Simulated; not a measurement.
# The palladium atom (singlet): density functionals in def2-QZVPP, part 2 of 2

The steps go on from the part before.

## (11) r2SCAN0 (restricted)

in.yaml

```yaml
crystal:
  periodic: [false, false, false]
  atoms:
    - {symbol: Pd, position_ang: [0.000000, 0.000000, 0.000000]}
basis:
  gaussian: {orbitals: "def2-QZVPP.json"}
hamiltonian: {xc: {name: r2SCAN0}}
```

Run with:

```console
dft run in.yaml --threads 1 --pin off --events-out ev --progress --plain --max-ram 2611MiB
```

Log, shortened:

```text
Functional definition: r2SCAN0
  name "r2SCAN0"
  cite "Bursch, Neugebauer, Ehlert & Grimme, J. Chem. Phys. 156, 134105 (2022) doi:10.1063/5.0086040"
  cite "Furness, Kaplan, Ning, Perdew & Sun, J. Phys. Chem. Lett. 11, 8208 (2020) doi:10.1021/acs.jpclett.0c02405"
  cite "Furness, Kaplan, Ning, Perdew & Sun, J. Phys. Chem. Lett. 11, 9248 (2020) doi:10.1021/acs.jpclett.0c03077"
  parent r2scan
[...]
444 factors; their error is unknown
[...]
mean field -3479.25876218 eV, -127.8604011839 hartree, gradient 1.9e-5 eV, S^2 0.000000; 0 other end points of the search recorded, 0 dependent functions left out
reference -3479.25876653 eV, -127.8604013435 hartree; 9, 9 occupied and 79, 79 virtual orbitals, 444 factors
Total energy: -3479.25876653 eV, -127.8604013435 hartree
```

It took 1.8 s on 1 thread of Intel Xeon, shared host.

## (12) BHLYP (restricted)

in.yaml: that of step 11 with these lines changed.

```diff
@@ -6,2 +6,2 @@
   gaussian: {orbitals: "def2-QZVPP.json"}
-hamiltonian: {xc: {name: r2SCAN0}}
+hamiltonian: {xc: {name: BHLYP}}
```

The command is unchanged.

Log:

```text
Functional definition: BHLYP
  name "BHLYP"
  cite "Becke, J. Chem. Phys. 98, 1372 (1993) doi:10.1063/1.464304"
  cite "Becke, Phys. Rev. A 38, 3098 (1988) doi:10.1103/PhysRevA.38.3098"
  cite "Lee, Yang & Parr, Phys. Rev. B 37, 785 (1988) doi:10.1103/PhysRevB.37.785"
  parameter a = 0.5
  exchange = (1 - a)*b88_x + a*exact_x
  correlation = lyp_c
505 factors; their error is unknown
mean field evaluation 1: about -3471.0167 eV, gradient 6.3e1 eV
mean field evaluation 2: about -3426.4073 eV, gradient 1.7e2 eV
mean field evaluation 4: about -3476.6993 eV, gradient 6.3e-1 eV
mean field evaluation 8: about -3476.7244 eV, gradient 2.6e-2 eV
mean field -3476.72444096 eV, -127.7672665968 hartree, gradient 6.4e-5 eV, S^2 0.000000; 0 other end points of the search recorded, 0 dependent functions left out
reference -3476.72454203 eV, -127.7672703112 hartree; 9, 9 occupied and 79, 79 virtual orbitals, 505 factors
Total energy: -3476.72454203 eV, -127.7672703112 hartree
```

Run time: 1.3 s. Hardware: 1 thread of Intel Xeon, shared host.

## (13) CAM-B3LYP (restricted)

in.yaml: that of step 12 with these lines changed.

```diff
@@ -6,2 +6,2 @@
   gaussian: {orbitals: "def2-QZVPP.json"}
-hamiltonian: {xc: {name: BHLYP}}
+hamiltonian: {xc: {name: CAM-B3LYP}}
```

Launched as before.

Log, shortened:

```text
Functional definition: CAM-B3LYP
  name "CAM-B3LYP"
  cite "Yanai, Tew & Handy, Chem. Phys. Lett. 393, 51 (2004) doi:10.1016/j.cplett.2004.06.011"
  cite "Iikura, Tsuneda, Yanai & Hirao, J. Chem. Phys. 115, 3540 (2001) doi:10.1063/1.1383587"
  cite "Becke, Phys. Rev. A 38, 3098 (1988) doi:10.1103/PhysRevA.38.3098"
  cite "Lee, Yang & Parr, Phys. Rev. B 37, 785 (1988) doi:10.1103/PhysRevB.37.785"
  cite "Vosko, Wilk & Nusair, Can. J. Phys. 58, 1200 (1980) doi:10.1139/p80-159"
[...]
  # Exact exchange under (alpha + beta erf(omega r))/r, Becke's under what is left of 1/r.
[...]
423 factors; their error is unknown
103 factors; integrals over basis functions are off by at most 5.4e-5 eV
[...]
mean field -3478.52195505 eV, -127.8333240211 hartree, gradient 5.3e-5 eV, S^2 0.000000; 0 other end points of the search recorded, 0 dependent functions left out
reference -3478.52202490 eV, -127.8333265881 hartree; 9, 9 occupied and 79, 79 virtual orbitals, 423 factors
Total energy: -3478.52202490 eV, -127.8333265881 hartree
```

Run time: 1.6 s. Hardware: 1 thread of Intel Xeon, shared host.

## (14) wB97X-V (restricted)

in.yaml: that of step 13 with these lines changed.

```diff
@@ -6,2 +6,2 @@
   gaussian: {orbitals: "def2-QZVPP.json"}
-hamiltonian: {xc: {name: CAM-B3LYP}}
+hamiltonian: {xc: {name: wB97X-V}}
```

Same command.

Log, shortened:

```text
Functional definition: wB97X-V
  name "wB97X-V"
  cite "Mardirossian & Head-Gordon, Phys. Chem. Chem. Phys. 16, 9904 (2014) doi:10.1039/C3CP54374A"
  cite "Becke, J. Chem. Phys. 107, 8554 (1997) doi:10.1063/1.475007"
  cite "Vydrov & Van Voorhis, J. Chem. Phys. 133, 244103 (2010) doi:10.1063/1.3521275"
[...]
      + integral(e_c_pw_opposite_spin*poly(b97_u_opposite, cos0, cos1)) + vv10(b, c)
405 factors; their error is unknown
93 factors; integrals over basis functions are off by at most 1.6e-4 eV
[...]
mean field -3478.64685611 eV, -127.8379140506 hartree, gradient 1.4e-5 eV, S^2 0.000000; 0 other end points of the search recorded, 0 dependent functions left out
reference -3478.64685516 eV, -127.8379140156 hartree; 9, 9 occupied and 79, 79 virtual orbitals, 405 factors
Total energy: -3478.64685516 eV, -127.8379140156 hartree
```

Run time: 2.5 s. Hardware: 1 thread of Intel Xeon, shared host.

## (15) wB97M-V (restricted)

in.yaml: that of step 14 with these lines changed.

```diff
@@ -6,2 +6,3 @@
   gaussian: {orbitals: "def2-QZVPP.json"}
-hamiltonian: {xc: {name: wB97X-V}}
+hamiltonian: {xc: {name: wB97M-V}}
+output: {orbitals: {seedname: orbitals}}
```

Launched as before.

Log, shortened:

```text
Functional definition: wB97M-V
  name "wB97M-V"
  cite "Mardirossian & Head-Gordon, J. Chem. Phys. 144, 214110 (2016) doi:10.1063/1.4952647"
  cite "Becke, J. Chem. Phys. 107, 8554 (1997) doi:10.1063/1.475007"
  cite "Vydrov & Van Voorhis, J. Chem. Phys. 133, 244103 (2010) doi:10.1063/1.3521275"
  # Of w^i u^j: cxij and so on, Table III.
[...]
  gx(w, u) = 1 - cx + cx01*u + cx10*w
  gss(w, u) = css00 + css04*u^4 + css10*w + css20*w^2 + css43*w^4*u^3
  gos(w, u) = cos00 + cos10*w + (cos20 + cos21*u)*w^2 + (cos60 + cos61*u)*w^6
[...]
      + integral(e_c_pw_mod_opposite_spin*gos(b97_w_opposite, b97_u_opposite)) + vv10(b, c)
405 factors; their error is unknown
93 factors; integrals over basis functions are off by at most 1.6e-4 eV
[...]
mean field -3477.63951269 eV, -127.8008948627 hartree, gradient 1.4e-5 eV, S^2 0.000000; 0 other end points of the search recorded, 0 dependent functions left out
reference -3477.63953577 eV, -127.8008957108 hartree; 9, 9 occupied and 79, 79 virtual orbitals, 405 factors
Total energy: -3477.63953577 eV, -127.8008957108 hartree
```

It took 3.1 s on 1 thread of Intel Xeon, shared host.

## (16) HSE06 (restricted)

in.yaml

```yaml
crystal:
  periodic: [false, false, false]
  atoms:
    - {symbol: Pd, position_ang: [0.000000, 0.000000, 0.000000]}
basis:
  gaussian: {orbitals: "def2-QZVPP.json"}
hamiltonian: {xc: {name: HSE06}}
```

Launched as before.

Log, shortened:

```text
Functional definition: HSE06
  name "HSE06"
  cite "Heyd, Scuseria & Ernzerhof, J. Chem. Phys. 118, 8207 (2003) doi:10.1063/1.1564060"
  cite "Krukau, Vydrov, Izmaylov & Scuseria, J. Chem. Phys. 125, 224106 (2006) doi:10.1063/1.2404663"
  cite "Heyd & Scuseria, J. Chem. Phys. 120, 7274 (2004) doi:10.1063/1.1668634"
  cite "Ernzerhof & Perdew, J. Chem. Phys. 109, 3313 (1998) doi:10.1063/1.476928"
  cite "Perdew, Burke & Ernzerhof, Phys. Rev. Lett. 77, 3865 (1996) doi:10.1103/PhysRevLett.77.3865"
  parent pbe
[...]
  # The whole range is PBE's own exchange, as in plane waves. The composition of these papers is wPBEh.
[...]
444 factors; their error is unknown
35 factors; integrals over basis functions are off by at most 9.2e-5 eV
[...]
mean field -3479.24154355 eV, -127.8597684110 hartree, gradient 2.1e-5 eV, S^2 0.000000; 0 other end points of the search recorded, 0 dependent functions left out
reference -3479.24156389 eV, -127.8597691584 hartree; 9, 9 occupied and 79, 79 virtual orbitals, 444 factors
Total energy: -3479.24156389 eV, -127.8597691584 hartree
```

Run time: 1.3 s. Hardware: 1 thread of Intel Xeon, shared host.

## (17) B2PLYP (restricted)

in.yaml: that of step 16 with these lines changed.

```diff
@@ -6,2 +6,3 @@
   gaussian: {orbitals: "def2-QZVPP.json"}
-hamiltonian: {xc: {name: HSE06}}
+hamiltonian: {xc: {name: B2PLYP}}
+correlation: {electrons: outside_noble_gas}
```

Same command.

Log, shortened:

```text
Functional definition: B2PLYP
  name "B2PLYP"
  cite "Grimme, J. Chem. Phys. 124, 034108 (2006) doi:10.1063/1.2148954"
  cite "Becke, Phys. Rev. A 38, 3098 (1988) doi:10.1103/PhysRevA.38.3098"
  cite "Lee, Yang & Parr, Phys. Rev. B 37, 785 (1988) doi:10.1103/PhysRevB.37.785"
[...]
599 factors; integrals over basis functions are off by at most 8.1e-5 eV
[...]
mean field -3471.72163521 eV, -127.5834168766 hartree, gradient 4.4e-6 eV, S^2 0.000000; 0 other end points of the search recorded, 0 dependent functions left out
4 core orbitals not correlated: weight in the atoms' cores, before any rotation towards them, 1.000 or more for the frozen orbitals, at most 0.000 for the correlated occupied ones
reference -3471.72172951 eV, -127.5834203421 hartree; 5, 5 occupied and 79, 79 virtual orbitals, 599 factors
second order -12.54572027 eV of doubles, -0.00000000 eV of singles
Total energy: -3475.10907399 eV, -127.7079029555 hartree
```

Wall time 3.4 s (1 thread of Intel Xeon, shared host).

## (18) PBE-QIDH (restricted)

in.yaml: that of step 17 with these lines changed.

```diff
@@ -6,3 +6,3 @@
   gaussian: {orbitals: "def2-QZVPP.json"}
-hamiltonian: {xc: {name: B2PLYP}}
+hamiltonian: {xc: {name: PBE-QIDH}}
 correlation: {electrons: outside_noble_gas}
```

The command is unchanged.

Log, shortened:

```text
Functional definition: PBE-QIDH
  name "PBE-QIDH"
  cite "Brémond, Sancho-García, Pérez-Jiménez & Adamo, J. Chem. Phys. 141, 031101 (2014) doi:10.1063/1.4890314"
  cite "Perdew, Burke & Ernzerhof, Phys. Rev. Lett. 77, 3865 (1996) doi:10.1103/PhysRevLett.77.3865"
[...]
599 factors; integrals over basis functions are off by at most 8.1e-5 eV
[...]
mean field -3471.29120939 eV, -127.5675990194 hartree, gradient 2.5e-6 eV, S^2 0.000000; 0 other end points of the search recorded, 0 dependent functions left out
4 core orbitals not correlated: weight in the atoms' cores, before any rotation towards them, 1.000 or more for the frozen orbitals, at most 0.000 for the correlated occupied ones
reference -3471.29121596 eV, -127.5675992608 hartree; 5, 5 occupied and 79, 79 virtual orbitals, 599 factors
second order -11.74329724 eV of doubles, -0.00000000 eV of singles
Total energy: -3475.20564837 eV, -127.7114519988 hartree
```

Wall time 2.2 s (1 thread of Intel Xeon, shared host).

## (19) Side by side

```
functional  energy (eV)   ⟨S²⟩   time
     SPW92   -3472.9872  0.000  1.5 s
       PBE   -3479.9312  0.000    3 s
      BLYP   -3478.8536  0.000  3.4 s
    revPBE   -3481.2403  0.000  3.8 s
    r2SCAN   -3480.3006  0.000  2.9 s
    B97M-V   -3478.9416  0.000  5.5 s
      PBE0   -3479.2643  0.000    1 s
     B3LYP   -3480.8804  0.000  1.3 s
   r2SCANh   -3479.8794  0.000  1.8 s
   r2SCAN0   -3479.2588  0.000  1.8 s
     BHLYP   -3476.7245  0.000  1.3 s
 CAM-B3LYP   -3478.5220  0.000  1.6 s
   wB97X-V   -3478.6469  0.000  2.5 s
   wB97M-V   -3477.6395  0.000  3.1 s
     HSE06   -3479.2416  0.000  1.3 s
    B2PLYP   -3475.1091  0.000  3.4 s
  PBE-QIDH   -3475.2056  0.000  2.2 s
```

Orbital levels of the runs that wrote orbitals: PBE HOMO -3.90, LUMO -3.31 eV; PBE0 HOMO -5.30, LUMO -2.20 eV; wB97M-V HOMO -7.80, LUMO -0.44 eV.

## (20) What came out

What follows sums up all 2 parts.

| quantity | value |
| --- | --- |
| spread of total energies | 8.3 eV |
| quickest, slowest | PBE0 1 s, B97M-V 5.5 s |

Total energies of different functionals can't be ranked; only differences within one functional count. These atomic energies are the zero for atomisation energies at the same level.
